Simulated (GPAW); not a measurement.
**HfB: single point with r2SCAN**

HfB:

```
Hf B
1.0
     0.00000    2.31000    2.31000
     2.31000    0.00000    2.31000
     2.31000    2.31000    0.00000
Hf B
1 1
Direct
  0.50000 0.50000 0.50000
  0.00000 0.00000 0.00000
```

```
Program             : GPAW 26.7.0
Task                : single point
Functional          : r2SCAN
Potentials or basis : GPAW PAW data sets (gpaw-data 1.2.1)
Cutoff              : 800 eV
Basis               : pw
k mesh              : 10 × 10 × 10
Occupations         : fermi-dirac, width 0.05 eV
Spin                : no spin polarisation
Maxiter             : 150
```

* Pressure: 31.4 GPa
* Band gap on the k mesh: none (metal or under the smearing width)

Levels at points of the mesh, in eV from the Fermi level:
| k point | band 5 | band 6 | band 7 | band 8 | band 9 | band 10 | band 11 | band 12 |
| --- | --- | --- | --- | --- | --- | --- | --- | --- |
| (0.00, 0.00, 0.00) | -10.11 | 2.47 | 2.47 | 2.47 | 4.23 | 4.23 | 4.23 | 4.38 |
| (0.50, 0.50, 0.00) | -7.23 | -1.11 | -1.03 | 2.48 | 2.48 | 6.42 | 8.33 | 8.33 |
| (0.50, 0.50, 0.50) | -5.18 | -4.54 | -1.44 | -1.44 | 6.93 | 6.93 | 8.11 | 8.93 |

Run time: 65 s on 1 thread of Arm Neoverse V2, on a shared host, peak memory 0.3 GiB.

Caveat: the pressure on the cell as given is tens of GPa; the PAW data sets were made with another functional, which shifts forces and pressure a little. The run has no spin-orbit coupling, so splittings on Hf are missing.
